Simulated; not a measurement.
# H7N3OZr: one molecule under many settings

Aim: run H7N3OZr under a spread of inputs, and see what each costs and gives.

Computed with an electronic-structure code, Gaussian basis. Level: the settings change from run to run.

1 further run of the same task is left out (for a known fault of the program). Runs told in other sessions of the task aren't counted.

### Step 1. The relaxed structure

The geometry comes from an earlier relaxation with PBE0-D4 in a triple-zeta def2 set; it is a stationary point, not always the lowest conformer. Zr takes a core potential in def2 sets; no spin-orbit term is included.

12 atoms, charge 0, spin multiplicity 1.

Atoms are counted from 1 here; the program's logs count them from 0.

Bond lengths: N1–Zr2 2.046 Å, N1–H6 1.011 Å, N1–H7 1.010 Å, Zr2–N3 2.046 Å, Zr2–N4 2.046 Å, Zr2–O5 1.935 Å, N3–H8 1.010 Å, N3–H9 1.011 Å, N4–H10 1.011 Å, N4–H11 1.010 Å, O5–H12 0.951 Å. Angles: Zr2–N1–H6 126.0°, Zr2–N1–H7 124.9°, H6–N1–H7 108.6°, N1–Zr2–N3 106.6°, N1–Zr2–N4 106.8°, N1–Zr2–O5 112.1°, N3–Zr2–N4 106.7°, N3–Zr2–O5 112.2°, N4–Zr2–O5 112.0°, Zr2–N3–H8 124.9°, Zr2–N3–H9 126.0°, H8–N3–H9 108.6°, Zr2–N4–H10 126.0°, Zr2–N4–H11 124.9°, H10–N4–H11 108.6°, Zr2–O5–H12 179.2°.

### Step 2. r2SCAN0/def2-mTZVP

This run has D3(BJ) dispersion.

Contents of in.yaml:

```yaml
crystal:
  periodic: [false, false, false]
  atoms:
    - {symbol: N, position_ang: [1.022608, 1.041648, 1.309450]}
    - {symbol: Zr, position_ang: [-0.026051, 0.161577, -0.211401]}
    - {symbol: N, position_ang: [-1.834359, -0.394009, 0.568439]}
    - {symbol: N, position_ang: [0.963591, -1.564439, -0.689036]}
    - {symbol: O, position_ang: [-0.218131, 1.334534, -1.738200]}
    - {symbol: H, position_ang: [1.816971, 1.658143, 1.204554]}
    - {symbol: H, position_ang: [0.747272, 1.034004, 2.281456]}
    - {symbol: H, position_ang: [-2.092432, -1.339539, 0.813560]}
    - {symbol: H, position_ang: [-2.652828, 0.194132, 0.648013]}
    - {symbol: H, position_ang: [0.880842, -2.075732, -1.557263]}
    - {symbol: H, position_ang: [1.714938, -1.968551, -0.147850]}
    - {symbol: H, position_ang: [-0.322412, 1.918242, -2.481713]}
basis:
  gaussian: {orbitals: def2-mTZVP}
hamiltonian: {xc: {name: r2SCAN0}, dispersion: d3bj}
```

Launch:

```
$ dft run in.yaml --threads 4 --pin off --events-out ev --progress --plain --max-ram 11315MiB
```

Standard output:

```text
Warning: the engine holds no damping parameters fitted to this dispersion correction and functional, so the run takes those fitted to r2scan0 beside the three-body term, which d3bj leaves out (hamiltonian.dispersion, under Limitations)
Functional definition: r2SCAN0
  name "r2SCAN0"
  cite "Bursch, Neugebauer, Ehlert & Grimme, J. Chem. Phys. 156, 134105 (2022) doi:10.1063/5.0086040"
  cite "Furness, Kaplan, Ning, Perdew & Sun, J. Phys. Chem. Lett. 11, 8208 (2020) doi:10.1021/acs.jpclett.0c02405"
  cite "Furness, Kaplan, Ning, Perdew & Sun, J. Phys. Chem. Lett. 11, 9248 (2020) doi:10.1021/acs.jpclett.0c03077"
  parent r2scan
  parameter a = 0.25
  parameter k0 = 0.174
  parameter k1 = 0.065
  parameter a1 = 4.9479
  exchange = (1 - a)*r2scan_x(k0 = k0, k1 = k1, a1 = a1) + a*exact_x
  correlation = r2scan_c
1258 factors; their error is unknown
mean field evaluation 1: about -7889.5004 eV, gradient 1.2e2 eV
mean field evaluation 2: about -7835.7979 eV, gradient 1.9e2 eV
mean field evaluation 4: about -7913.2247 eV, gradient 7.2e0 eV
mean field evaluation 8: about -7913.3749 eV, gradient 1.8e-1 eV
mean field evaluation 16: about -7913.3750 eV, gradient 2.7e-5 eV
mean field -7913.37496232 eV, -290.8111659872 hartree, gradient 2.7e-5 eV, S^2 0.000000; 0 other end points of the search recorded, 0 dependent functions left out
reference -7913.37499006 eV, -290.8111670065 hartree; 24, 24 occupied and 111, 111 virtual orbitals, 1258 factors
Total energy: -7913.45559327 eV, -290.8141291198 hartree
```

Wall time 3.1 s (4 threads of Arm Neoverse V1, shared host); peak memory 0.3 GiB.

### Step 3. PBE/cc-pVTZ-DK

This run has multiplicity 3, coordinates scaled by 0.96, the search for lower states set to off.

Contents of in.yaml:

```yaml
crystal:
  periodic: [false, false, false]
  atoms:
    - {symbol: N, position_ang: [0.981704, 0.999982, 1.257072]}
    - {symbol: Zr, position_ang: [-0.025009, 0.155114, -0.202945]}
    - {symbol: N, position_ang: [-1.760985, -0.378248, 0.545701]}
    - {symbol: N, position_ang: [0.925048, -1.501861, -0.661474]}
    - {symbol: O, position_ang: [-0.209405, 1.281152, -1.668672]}
    - {symbol: H, position_ang: [1.744292, 1.591817, 1.156372]}
    - {symbol: H, position_ang: [0.717381, 0.992644, 2.190198]}
    - {symbol: H, position_ang: [-2.008735, -1.285957, 0.781018]}
    - {symbol: H, position_ang: [-2.546715, 0.186366, 0.622092]}
    - {symbol: H, position_ang: [0.845609, -1.992703, -1.494972]}
    - {symbol: H, position_ang: [1.646340, -1.889809, -0.141936]}
    - {symbol: H, position_ang: [-0.309516, 1.841512, -2.382445]}
basis:
  gaussian: {orbitals: cc-pVTZ-DK}
magnetization: {spin_polarized: true, initial_magnetization: 2}
hamiltonian: {xc: {name: PBE}}
scf: {lower_state_search: off}
```

Same command.

Standard output (excerpt; [...] marks lines left out):

```text
Functional definition: PBE
  name "PBE"
  cite "Perdew, Burke & Ernzerhof, Phys. Rev. Lett. 77, 3865 (1996) doi:10.1103/PhysRevLett.77.3865"
  parent pbe
[...]
1661 factors; their error is unknown
[...]
mean field -104535.67661773 eV, -3841.6152588749 hartree, gradient 8.3e-6 eV, S^2 2.005876; 0 other end points of the search recorded, 0 dependent functions left out
reference -104535.67668767 eV, -3841.6152614453 hartree; 39, 37 occupied and 256, 258 virtual orbitals, 1661 factors
Total energy: -104535.67668767 eV, -3841.6152614453 hartree
Relativity: scalar
Checks for a lower state left out: stability, starts, cluster_reference, orbital_swaps, neighbouring_geometries, increment
```

Wall time 7 s (4 threads of Arm Neoverse V1, shared host); peak memory 0.54 GiB.

⟨S²⟩ 2.006.

### Step 4. BLYP/def2-mTZVP

Options: finite nuclei, the search for lower states set to full.

Contents of in.yaml:

```yaml
crystal:
  periodic: [false, false, false]
  atoms:
    - {symbol: N, position_ang: [1.022608, 1.041648, 1.309450]}
    - {symbol: Zr, position_ang: [-0.026051, 0.161577, -0.211401]}
    - {symbol: N, position_ang: [-1.834359, -0.394009, 0.568439]}
    - {symbol: N, position_ang: [0.963591, -1.564439, -0.689036]}
    - {symbol: O, position_ang: [-0.218131, 1.334534, -1.738200]}
    - {symbol: H, position_ang: [1.816971, 1.658143, 1.204554]}
    - {symbol: H, position_ang: [0.747272, 1.034004, 2.281456]}
    - {symbol: H, position_ang: [-2.092432, -1.339539, 0.813560]}
    - {symbol: H, position_ang: [-2.652828, 0.194132, 0.648013]}
    - {symbol: H, position_ang: [0.880842, -2.075732, -1.557263]}
    - {symbol: H, position_ang: [1.714938, -1.968551, -0.147850]}
    - {symbol: H, position_ang: [-0.322412, 1.918242, -2.481713]}
basis:
  gaussian: {orbitals: def2-mTZVP, nuclear_model: gaussian}
hamiltonian: {xc: {name: BLYP}}
scf: {lower_state_search: full}
```

Same command.

Standard output (excerpt; [...] marks lines left out):

```text
Functional definition: BLYP
  name "BLYP"
  cite "Becke, Phys. Rev. A 38, 3098 (1988) doi:10.1103/PhysRevA.38.3098"
  cite "Lee, Yang & Parr, Phys. Rev. B 37, 785 (1988) doi:10.1103/PhysRevB.37.785"
[...]
1195 factors; their error is unknown
[...]
mean field -7916.02916494 eV, -290.9087061343 hartree, gradient 1.8e-5 eV, S^2 0.000000; 3 other end points of the search recorded, 0 dependent functions left out
reference -7916.02966824 eV, -290.9087246304 hartree; 24, 24 occupied and 111, 111 virtual orbitals, 1195 factors
Total energy: -7916.02966824 eV, -290.9087246304 hartree
```

Run time: 3.9 s. Hardware: 4 threads of Arm Neoverse V1, shared host; peak memory 0.29 GiB.

### Step 5. LC-wPBE/def2-TZVPP

This run has multiplicity 3, a point charge of 0.50 e beside it.

Changes to in.yaml since step 4:

```diff
@@ -16,4 +16,5 @@
 basis:
-  gaussian: {orbitals: def2-mTZVP, nuclear_model: gaussian}
-hamiltonian: {xc: {name: BLYP}}
-scf: {lower_state_search: full}
+  gaussian: {orbitals: def2-TZVPP, point_charges: [{charge: 0.50, position_ang: [5.360, -0.032, 0.790]}]}
+magnetization: {spin_polarized: true, initial_magnetization: 2}
+hamiltonian: {xc: {name: LC-wPBE}}
+output: {forces: true}
```

Launched as before.

Standard output (excerpt; [...] marks lines left out):

```text
Functional definition: LC-wPBE
  name "LC-wPBE"
  cite "Vydrov & Scuseria, J. Chem. Phys. 125, 234109 (2006) doi:10.1063/1.2409292"
  cite "Heyd & Scuseria, J. Chem. Phys. 120, 7274 (2004) doi:10.1063/1.1668634"
  cite "Ernzerhof & Perdew, J. Chem. Phys. 109, 3313 (1998) doi:10.1063/1.476928"
  cite "Perdew, Burke & Ernzerhof, Phys. Rev. Lett. 77, 3865 (1996) doi:10.1103/PhysRevLett.77.3865"
  parent pbe
[...]
1341 factors; their error is unknown
473 factors; integrals over basis functions are off by at most 2.7e-5 eV
[...]
mean field -7910.89459215 eV, -290.7200140647 hartree, gradient 7.8e-6 eV, S^2 2.005120; 6 other end points of the search recorded, 0 dependent functions left out
[...]
reference -7910.89459217 eV, -290.7200140654 hartree; 25, 23 occupied and 253, 255 virtual orbitals, 1341 factors
Total energy: -7910.89459217 eV, -290.7200140654 hartree
[...]
Atom 2 at    -1.834359    -0.394009     0.568439 Å, force    -4.149926    -0.911811     1.367570 eV/Å
Atom 3 at     0.963591    -1.564439    -0.689036 Å, force     0.752342    -1.231821     0.000063 eV/Å
Atom 4 at    -0.218131     1.334534    -1.738200 Å, force    -0.703751     0.419977    -0.825275 eV/Å
Atom 5 at     1.816971     1.658143     1.204554 Å, force    -0.068501     0.069116     0.080100 eV/Å
Atom 6 at     0.747272     1.034004     2.281456 Å, force     0.251427     0.133723     0.140275 eV/Å
Atom 7 at    -2.092432    -1.339539     0.813560 Å, force    -0.331243    -0.601978     0.011779 eV/Å
Atom 8 at    -2.652828     0.194132     0.648013 Å, force    -0.403942     0.150725     0.497599 eV/Å
Atom 9 at     0.880842    -2.075732    -1.557263 Å, force     0.094645    -0.020728     0.081343 eV/Å
Atom 10 at     1.714938    -1.968551    -0.147850 Å, force    -0.136373    -0.174823    -0.070107 eV/Å
Atom 11 at    -0.322412     1.918242    -2.481713 Å, force     0.059278    -0.010432     0.070924 eV/Å
Dipole moment:    -1.257020    -0.252819     0.185256 e Å
```

It took 27 s on 4 threads of Arm Neoverse V1, shared host; peak memory 1.1 GiB.

Largest force 5.406 eV/Å, dipole 6.22 D, ⟨S²⟩ 2.005.

### Step 6. B2GP-PLYP/def2-mTZVP

Options: multiplicity 3, a grid of angular degree 23.

Changes to in.yaml since step 5:

```diff
@@ -16,5 +16,4 @@
 basis:
-  gaussian: {orbitals: def2-TZVPP, point_charges: [{charge: 0.50, position_ang: [5.360, -0.032, 0.790]}]}
+  gaussian: {orbitals: def2-mTZVP, final_grid: {core_spheres: 8, valence_spheres: 7, degree: 23}}
 magnetization: {spin_polarized: true, initial_magnetization: 2}
-hamiltonian: {xc: {name: LC-wPBE}}
-output: {forces: true}
+hamiltonian: {xc: {name: B2GP-PLYP}}
```

Same command.

Standard output (excerpt; [...] marks lines left out):

```text
Functional definition: B2GP-PLYP
  name "B2GP-PLYP"
  cite "Karton, Tarnopolsky, Lamère, Schatz & Martin, J. Phys. Chem. A 112, 12868 (2008) doi:10.1021/jp801805p"
  cite "Becke, Phys. Rev. A 38, 3098 (1988) doi:10.1103/PhysRevA.38.3098"
  cite "Lee, Yang & Parr, Phys. Rev. B 37, 785 (1988) doi:10.1103/PhysRevB.37.785"
[...]
1317 factors; integrals over basis functions are off by at most 1.1e-3 eV
[...]
mean field -7890.16581926 eV, -289.9582457114 hartree, gradient 8.1e-6 eV, S^2 2.005598; 6 other end points of the search recorded, 0 dependent functions left out
4 core orbitals not correlated: weight in the atoms' cores, before any rotation towards them, 1.000 or more for the frozen orbitals, at most 0.000 for the correlated occupied ones
reference -7890.16597551 eV, -289.9582514533 hartree; 21, 19 occupied and 110, 112 virtual orbitals, 1317 factors
second order -30.79844840 eV of doubles, -0.00000000 eV of singles
Total energy: -7901.25341693 eV, -290.3657074102 hartree
```

Wall time 18 s (4 threads of Arm Neoverse V1, shared host); peak memory 0.47 GiB.

⟨S²⟩ 2.006.

### Step 7. All runs side by side

```csv
level,charge,multiplicity,geometry,functions,energy (eV),time
r2SCAN0/def2-mTZVP,0,1,relaxed,135,-7913.456,3.1 s
PBE/cc-pVTZ-DK,0,3,scaled,295,-104535.677,7 s
BLYP/def2-mTZVP,0,1,relaxed,135,-7916.030,3.9 s
LC-wPBE/def2-TZVPP,0,3,"relaxed, point charge",278,-7910.895,27 s
B2GP-PLYP/def2-mTZVP,0,3,relaxed,135,-7901.253,18 s
```

### Step 8. Summary of results

| quantity | value |
| --- | --- |
| runs | 5 |
| quickest | r2SCAN0/def2-mTZVP, 3.1 s |
| slowest | LC-wPBE/def2-TZVPP, 27 s |
| spread of total energies, same state and geometry | 2.6 eV |

**Reading.** Run time spans a factor of 9, from r2SCAN0/def2-mTZVP to LC-wPBE/def2-TZVPP. The jobs differ in tasks and options as well as level. 
